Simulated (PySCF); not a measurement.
# InCl3: electronic structure in real space, part 3 of 3

For InCl3, the scripts below analyse its density (charges, bond critical points, surface potential), see where an electron leaves and enters and measure its response to a uniform field.

PySCF 2.14.0; Gaussian basis, gas phase. Earlier steps stand in the parts before.

## Step 6: Response to an electric field (B3LYP/def2-svpd)

File input.py:

```python
import numpy as np
from pyscf import gto, scf, dft
from pyscf.scf import atom_ks, atom_hf
from scipy.linalg import block_diag

def solve(mol, dm0=None, hcore=None):
    mf = (dft.UKS if mol.spin else dft.RKS)(mol, xc='b3lyp')
    mf.grids.level = 3
    mf = mf.density_fit(auxbasis='def2-universal-jkfit')
    mf.conv_tol, mf.max_cycle = 1e-8, 80
    if hcore is not None:
        mf.get_hcore = lambda *args: hcore
    mf.kernel(dm0)
    if not mf.converged:
        mf = mf.newton().run(mf.mo_coeff, mf.mo_occ, max_cycle=30)
    assert mf.converged, 'SCF not converged'
    return mf

mol = gto.M(atom='''
Cl     1.71436    -1.52801     0.00000
In    -0.00032     0.00000     0.00000
Cl     0.46657     2.24843     0.00000
Cl    -2.18002    -0.72041     0.00000
''', basis='def2-svpd', ecp={'In': 'def2-svpd'}, charge=0, spin=0, verbose=4)
field = np.array([0.004, 0.0, 0.0])  # atomic units
mol.set_common_orig(mol.atom_charges() @ mol.atom_coords() / mol.atom_charges().sum())
mf = solve(mol)
out = dict(dm0=mf.make_rdm1(), d0=mf.dip_moment(unit='AU'), e0=mf.e_tot)
for name, sign in (('p', 1), ('m', -1)):
    h = mf.get_hcore() + sign * np.einsum('x,xij->ij', field, mol.intor('int1e_r'))
    mi = solve(mol, mf.make_rdm1(), h)
    out.update({'dm' + name: mi.make_rdm1(), 'd' + name: mi.dip_moment(unit='AU'), 'e' + name: mi.e_tot})
# spherically averaged free atoms, for the promolecule
atom_ks.AtomSphAverageRKS.init_guess_by_vsap = lambda self, mol=None: self.init_guess_by_minao(mol)  # core potentials
atm = atom_ks.get_atm_nrks(mol, xc='b3lyp')
pro = block_diag(*[(atm[a[0]][2] * atm[a[0]][3]) @ atm[a[0]][2].T for a in mol._atom])
np.savez('result.npz', pro=pro, **out)
```

The run is started by

```
$ OMP_NUM_THREADS=1 python input.py
```

Log:

```text
[ENV] PYSCF_TMPDIR <dir>
[ENV] PYSCF_MAX_MEMORY 2200
[INPUT] verbose = 4
[INPUT] num. atoms = 4
[INPUT] num. electrons = 72
[INPUT] charge = 0
[INPUT] spin (= nelec alpha-beta = 2S) = 0
[INPUT] symmetry False subgroup None
[INPUT] Mole.unit = angstrom
[INPUT] Symbol           X                Y                Z      unit          X                Y                Z       unit  Magmom
[INPUT]  1 Cl     1.714360000000  -1.528010000000   0.000000000000 AA    3.239670878909  -2.887520415597   0.000000000000 Bohr   0.0
[INPUT]  2 In    -0.000320000000   0.000000000000   0.000000000000 AA   -0.000604712360   0.000000000000   0.000000000000 Bohr   0.0
[INPUT]  3 Cl     0.466570000000   2.248430000000   0.000000000000 AA    0.881689517938   4.248916910256   0.000000000000 Bohr   0.0
[INPUT]  4 Cl    -2.180020000000  -0.720410000000   0.000000000000 AA   -4.119640746074  -1.361377597398   0.000000000000 Bohr   0.0

nuclear repulsion = 362.169228515347
number of shells = 45
number of NR pGTOs = 202
number of NR cGTOs = 113
basis = def2-svpd
ecp = {'In': 'def2-svpd'}

******** <class 'pyscf.df.df_jk.DFRKS'> ********
method = DFRKS
initial guess = minao
damping factor = 0
level_shift factor = 0
DIIS = <class 'pyscf.scf.diis.CDIIS'>
diis_start_cycle = 1
diis_space = 8
diis_damp = 0
SCF conv_tol = 1e-08
SCF conv_tol_grad = None
SCF max_cycles = 80
direct_scf = False
XC library pyscf.dft.libxc version 7.0.0
    S. Lehtola, C. Steigemann, M. J.T. Oliveira, and M. A.L. Marques.,  SoftwareX 7, 1–5 (2018)
XC functionals = b3lyp
    P. J. Stephens, F. J. Devlin, C. F. Chabalowski, and M. J. Frisch.,  J. Phys. Chem. 98, 11623 (1994)
radial grids:
    Treutler-Ahlrichs [JCP 102, 346 (1995); DOI:10.1063/1.469408] (M4) radial grids

becke partition: Becke, JCP 88, 2547 (1988); DOI:10.1063/1.454033
pruning grids: <function nwchem_prune at 0x7c90e1da3600>
grids dens level: 3
symmetrized grids: False
atomic radii adjust function: <function treutler_atomic_radii_adjust at 0x7c90e1da3ba0>
small_rho_cutoff = 0
Set gradient conv threshold to 0.0001
Initial guess from minao.
tot grids = 78520
******** <class 'pyscf.df.df.DF'> ********
auxbasis = def2-universal-jkfit
init E= -1549.38402154085
  HOMO = -0.664204921770264  LUMO = -0.575941545145875  gap/eV = 2.40177
cycle= 1 E= -1569.46440662397  delta_E= -20.1  |g|= 2.14  |ddm|= 13.7
  HOMO = -0.0733769727350413  LUMO = 0.00028839999691728  gap/eV = 2.00454
cycle= 2 E= -1568.47004755139  delta_E= 0.994  |g|= 3.22  |ddm|= 7.71
  HOMO = -0.3279871971135  LUMO = -0.105414458635416  gap/eV = 6.05651
cycle= 3 E= -1570.56291009528  delta_E= -2.09  |g|= 0.133  |ddm|= 2.83
  HOMO = -0.341267432990676  LUMO = -0.133444935056336  gap/eV = 5.65514
cycle= 4 E= -1570.5675098617  delta_E= -0.0046  |g|= 0.0826  |ddm|= 0.323
  HOMO = -0.341367867720166  LUMO = -0.127797733032801  gap/eV = 5.81154
cycle= 5 E= -1570.56984534652  delta_E= -0.00234  |g|= 0.00835  |ddm|= 0.115
  HOMO = -0.339715588571758  LUMO = -0.126086905414036  gap/eV = 5.81313
cycle= 6 E= -1570.5698596321  delta_E= -1.43e-05  |g|= 0.00249  |ddm|= 0.0166
  HOMO = -0.340092689485876  LUMO = -0.12629350117587  gap/eV = 5.81777
cycle= 7 E= -1570.56986121183  delta_E= -1.58e-06  |g|= 0.000464  |ddm|= 0.0042
  HOMO = -0.340076048420752  LUMO = -0.126314898922195  gap/eV = 5.81674
cycle= 8 E= -1570.56986127585  delta_E= -6.4e-08  |g|= 3.36e-05  |ddm|= 0.000709
  HOMO = -0.34007630109478  LUMO = -0.126316772731781  gap/eV = 5.81669
cycle= 9 E= -1570.56986127602  delta_E= -1.71e-10  |g|= 2.58e-05  |ddm|= 7.98e-05
  HOMO = -0.340076089203615  LUMO = -0.126316966074552  gap/eV = 5.81668
Extra cycle  E= -1570.56986127581  delta_E= 2.11e-10  |g|= 3.65e-05  |ddm|= 9.37e-05
converged SCF energy = -1570.56986127581
Dipole moment(X, Y, Z, A.U.): -0.00221, -0.00000, -0.00000

******** <class 'pyscf.df.df_jk.DFRKS'> ********
method = DFRKS
initial guess = minao
damping factor = 0
level_shift factor = 0
DIIS = <class 'pyscf.scf.diis.CDIIS'>
diis_start_cycle = 1
diis_space = 8
diis_damp = 0
SCF conv_tol = 1e-08
SCF conv_tol_grad = None
SCF max_cycles = 80
direct_scf = False
XC library pyscf.dft.libxc version 7.0.0
    S. Lehtola, C. Steigemann, M. J.T. Oliveira, and M. A.L. Marques.,  SoftwareX 7, 1–5 (2018)
XC functionals = b3lyp
    P. J. Stephens, F. J. Devlin, C. F. Chabalowski, and M. J. Frisch.,  J. Phys. Chem. 98, 11623 (1994)
radial grids:
    Treutler-Ahlrichs [JCP 102, 346 (1995); DOI:10.1063/1.469408] (M4) radial grids

becke partition: Becke, JCP 88, 2547 (1988); DOI:10.1063/1.454033
pruning grids: <function nwchem_prune at 0x7c90e1da3600>
grids dens level: 3
symmetrized grids: False
atomic radii adjust function: <function treutler_atomic_radii_adjust at 0x7c90e1da3ba0>
small_rho_cutoff = 0
Overwritten attributes  get_hcore  of <class 'pyscf.df.df_jk.DFRKS'>
Set gradient conv threshold to 0.0001
tot grids = 78520
******** <class 'pyscf.df.df.DF'> ********
auxbasis = def2-universal-jkfit
init E= -1570.56985245101
  HOMO = -0.331234935017404  LUMO = -0.126593907415973  gap/eV = 5.56857
cycle= 1 E= -1570.57016854825  delta_E= -0.000316  |g|= 0.0322  |ddm|= 0.113
  HOMO = -0.340235774787869  LUMO = -0.126487846750754  gap/eV = 5.81638
cycle= 2 E= -1570.56992279769  delta_E= 0.000246  |g|= 0.0437  |ddm|= 0.112
  HOMO = -0.336188952112855  LUMO = -0.126585806138206  gap/eV = 5.70359
cycle= 3 E= -1570.57055309929  delta_E= -0.00063  |g|= 0.00362  |ddm|= 0.0645
  HOMO = -0.336307574481357  LUMO = -0.126541889374752  gap/eV = 5.70802
cycle= 4 E= -1570.57055679807  delta_E= -3.7e-06  |g|= 0.000568  |ddm|= 0.00517
  HOMO = -0.336211574550014  LUMO = -0.126559756354602  gap/eV = 5.70492
cycle= 5 E= -1570.57055690773  delta_E= -1.1e-07  |g|= 0.000184  |ddm|= 0.00111
  HOMO = -0.336215060654645  LUMO = -0.12655146465534  gap/eV = 5.70524
cycle= 6 E= -1570.57055691781  delta_E= -1.01e-08  |g|= 3.17e-05  |ddm|= 0.0003
  HOMO = -0.336215144497728  LUMO = -0.126551788775038  gap/eV = 5.70523
cycle= 7 E= -1570.5705569181  delta_E= -2.93e-10  |g|= 9.14e-06  |ddm|= 5.11e-05
  HOMO = -0.336217401973342  LUMO = -0.126551681343196  gap/eV = 5.70529
Extra cycle  E= -1570.57055691811  delta_E= -2.5e-12  |g|= 9.33e-06  |ddm|= 2.48e-05
converged SCF energy = -1570.57055691811
Dipole moment(X, Y, Z, A.U.):  0.35011, -0.00056, -0.00000

******** <class 'pyscf.df.df_jk.DFRKS'> ********
method = DFRKS
initial guess = minao
damping factor = 0
level_shift factor = 0
DIIS = <class 'pyscf.scf.diis.CDIIS'>
diis_start_cycle = 1
diis_space = 8
diis_damp = 0
SCF conv_tol = 1e-08
SCF conv_tol_grad = None
SCF max_cycles = 80
direct_scf = False
XC library pyscf.dft.libxc version 7.0.0
    S. Lehtola, C. Steigemann, M. J.T. Oliveira, and M. A.L. Marques.,  SoftwareX 7, 1–5 (2018)
XC functionals = b3lyp
    P. J. Stephens, F. J. Devlin, C. F. Chabalowski, and M. J. Frisch.,  J. Phys. Chem. 98, 11623 (1994)
radial grids:
    Treutler-Ahlrichs [JCP 102, 346 (1995); DOI:10.1063/1.469408] (M4) radial grids

becke partition: Becke, JCP 88, 2547 (1988); DOI:10.1063/1.454033
pruning grids: <function nwchem_prune at 0x7c90e1da3600>
grids dens level: 3
symmetrized grids: False
atomic radii adjust function: <function treutler_atomic_radii_adjust at 0x7c90e1da3ba0>
small_rho_cutoff = 0
Set gradient conv threshold to 0.0001
tot grids = 78520
******** <class 'pyscf.df.df.DF'> ********
auxbasis = def2-universal-jkfit
init E= -1570.56987010061
  HOMO = -0.328576411924687  LUMO = -0.126582888954119  gap/eV = 5.49652
cycle= 1 E= -1570.57017034396  delta_E= -0.0003  |g|= 0.0328  |ddm|= 0.114
  HOMO = -0.340304005397995  LUMO = -0.126483072947146  gap/eV = 5.81836
cycle= 2 E= -1570.56989680698  delta_E= 0.000274  |g|= 0.0452  |ddm|= 0.116
  HOMO = -0.33508008460017  LUMO = -0.126579579639168  gap/eV = 5.67359
cycle= 3 E= -1570.57057262956  delta_E= -0.000676  |g|= 0.00367  |ddm|= 0.0672
  HOMO = -0.335202824123411  LUMO = -0.12653623168678  gap/eV = 5.67811
cycle= 4 E= -1570.57057642919  delta_E= -3.8e-06  |g|= 0.000602  |ddm|= 0.00521
  HOMO = -0.335080390905426  LUMO = -0.126553489125282  gap/eV = 5.67431
cycle= 5 E= -1570.57057655581  delta_E= -1.27e-07  |g|= 0.000176  |ddm|= 0.00117
  HOMO = -0.335080049370063  LUMO = -0.126545254958759  gap/eV = 5.67452
cycle= 6 E= -1570.57057656498  delta_E= -9.17e-09  |g|= 3.45e-05  |ddm|= 0.000291
  HOMO = -0.335084039205456  LUMO = -0.126546912692456  gap/eV = 5.67458
Extra cycle  E= -1570.57057656473  delta_E= 2.53e-10  |g|= 4.57e-05  |ddm|= 0.00011
converged SCF energy = -1570.57057656473
Dipole moment(X, Y, Z, A.U.): -0.35548, -0.00055, -0.00000
Spherically averaged atomic KS for {'In', 'Cl'}

******** <class 'pyscf.scf.atom_ks.AtomSphAverageRKS'> ********
method = AtomSphAverageRKS
initial guess = vsap
damping factor = 0
level_shift factor = 0
diis_start_cycle = 1
diis_space = 12
SCF conv_tol = 1e-09
SCF conv_tol_grad = None
SCF max_cycles = 50
direct_scf = True
direct_scf_tol = 1e-13
XC library pyscf.dft.libxc version 7.0.0
    S. Lehtola, C. Steigemann, M. J.T. Oliveira, and M. A.L. Marques.,  SoftwareX 7, 1–5 (2018)
XC functionals = b3lyp
    P. J. Stephens, F. J. Devlin, C. F. Chabalowski, and M. J. Frisch.,  J. Phys. Chem. 98, 11623 (1994)
radial grids:
    Treutler-Ahlrichs [JCP 102, 346 (1995); DOI:10.1063/1.469408] (M4) radial grids

becke partition: Becke, JCP 88, 2547 (1988); DOI:10.1063/1.454033
pruning grids: <function nwchem_prune at 0x7c90e1da3600>
grids dens level: 3
symmetrized grids: False
atomic radii adjust function: <function treutler_atomic_radii_adjust at 0x7c90e1da3ba0>
User specified grid scheme (100, 434)
small_rho_cutoff = 0
Set gradient conv threshold to 3.16228e-05
tot grids = 23744
init E= -97.7684057722323
cycle= 1 E= -97.801013846889  delta_E= -0.0326  |g|=    0  |ddm|= 0.126
cycle= 2 E= -97.8010322942136  delta_E= -1.84e-05  |g|=    0  |ddm|= 0.00857
cycle= 3 E= -97.8010326524887  delta_E= -3.58e-07  |g|=    0  |ddm|= 0.00307
cycle= 4 E= -97.8010329081387  delta_E= -2.56e-07  |g|=    0  |ddm|= 0.0017
cycle= 5 E= -97.8010329214871  delta_E= -1.33e-08  |g|=    0  |ddm|= 0.000711
cycle= 6 E= -97.8010329356269  delta_E= -1.41e-08  |g|=    0  |ddm|= 0.000354
cycle= 7 E= -97.8010329360795  delta_E= -4.53e-10  |g|=    0  |ddm|= 3.43e-05
Extra cycle  E= -97.8010329361195  delta_E= -4e-11  |g|=    0  |ddm|= 3.86e-05
Atomic HF for atom  Cl  converged. SCF energy = -97.8010329361195

******** <class 'pyscf.scf.atom_ks.AtomSphAverageRKS'> ********
method = AtomSphAverageRKS
initial guess = vsap
damping factor = 0
level_shift factor = 0
diis_start_cycle = 1
diis_space = 12
SCF conv_tol = 1e-09
SCF conv_tol_grad = None
SCF max_cycles = 50
direct_scf = True
direct_scf_tol = 1e-13
XC library pyscf.dft.libxc version 7.0.0
    S. Lehtola, C. Steigemann, M. J.T. Oliveira, and M. A.L. Marques.,  SoftwareX 7, 1–5 (2018)
XC functionals = b3lyp
    P. J. Stephens, F. J. Devlin, C. F. Chabalowski, and M. J. Frisch.,  J. Phys. Chem. 98, 11623 (1994)
radial grids:
    Treutler-Ahlrichs [JCP 102, 346 (1995); DOI:10.1063/1.469408] (M4) radial grids

becke partition: Becke, JCP 88, 2547 (1988); DOI:10.1063/1.454033
pruning grids: <function nwchem_prune at 0x7c90e1da3600>
grids dens level: 3
symmetrized grids: False
atomic radii adjust function: <function treutler_atomic_radii_adjust at 0x7c90e1da3ba0>
User specified grid scheme (100, 434)
small_rho_cutoff = 0
Set gradient conv threshold to 3.16228e-05
tot grids = 23232
init E= 192.852902613849
cycle= 1 E= 172.48863432303  delta_E= -20.4  |g|=    0  |ddm|= 12.3
cycle= 2 E= 172.340405381027  delta_E= -0.148  |g|=    0  |ddm|= 5.12
cycle= 3 E= 172.020169994754  delta_E= -0.32  |g|=    0  |ddm|=  1.9
cycle= 4 E= 172.015447398191  delta_E= -0.00472  |g|=    0  |ddm|= 0.67
cycle= 5 E= 172.010453404861  delta_E= -0.00499  |g|=    0  |ddm|= 0.305
cycle= 6 E= 172.010348999852  delta_E= -0.000104  |g|=    0  |ddm|= 0.0916
cycle= 7 E= 172.010247697724  delta_E= -0.000101  |g|=    0  |ddm|= 0.045
cycle= 8 E= 172.010245448681  delta_E= -2.25e-06  |g|=    0  |ddm|= 0.0133
cycle= 9 E= 172.010243293894  delta_E= -2.15e-06  |g|=    0  |ddm|= 0.00661
cycle= 10 E= 172.010243245577  delta_E= -4.83e-08  |g|=    0  |ddm|= 0.00194
cycle= 11 E= 172.010243199373  delta_E= -4.62e-08  |g|=    0  |ddm|= 0.000969
cycle= 12 E= 172.010243198335  delta_E= -1.04e-09  |g|=    0  |ddm|= 0.000284
cycle= 13 E= 172.010243197316  delta_E= -1.02e-09  |g|=    0  |ddm|= 0.000102
cycle= 14 E= 172.0102431973  delta_E= -1.59e-11  |g|=    0  |ddm|= 9.98e-06
Extra cycle  E= 172.010243197299  delta_E= -1.39e-12  |g|=    0  |ddm|= 9.71e-06
Atomic HF for atom  In  converged. SCF energy = 172.010243197299
```

It took 15 s on 1 thread of Intel Xeon 6975P-C (Granite Rapids), shared host; peak memory 0.55 GiB.

## Step 7: Post-processing

Change of the density in a field of 0.21 V/Å.

The induced dipole is 0.90 D (along the field); α along this axis, from the fields in both directions, is 88 bohr³ (13.1 Å³).

Electrons gather most on Cl4 (Hirshfeld charge changes by −0.027 e) and leave Cl1 most (+0.021 e); 0.063 electrons are displaced in all.

## Step 8: What came out

The summary covers parts 1 to 3.

| quantity | value |
| --- | --- |
| dipole moment (B3LYP/def2-svpd) | 0.01 D |
| HOMO, LUMO (B3LYP/def2-svpd) | -9.25, -3.44 eV |
| vertical ionisation energy (B3LYP/def2-svpd) | 11.38 eV |
| polarisability along the field (B3LYP/def2-svpd) | 88.2 bohr³ |

**Reading.** At B3LYP/def2-svpd: The highest Hirshfeld charge is on In2 (+0.61 e), the lowest on Cl1, Cl3 and Cl4 (−0.20 e). The ionisation energy from two SCF runs, 11.38 eV, lies 2.1 eV above −ε(HOMO) = 9.25 eV of the same level, B3LYP/def2-svpd, since self-interaction lifts this functional's HOMO. The geometry was not optimised at these levels.
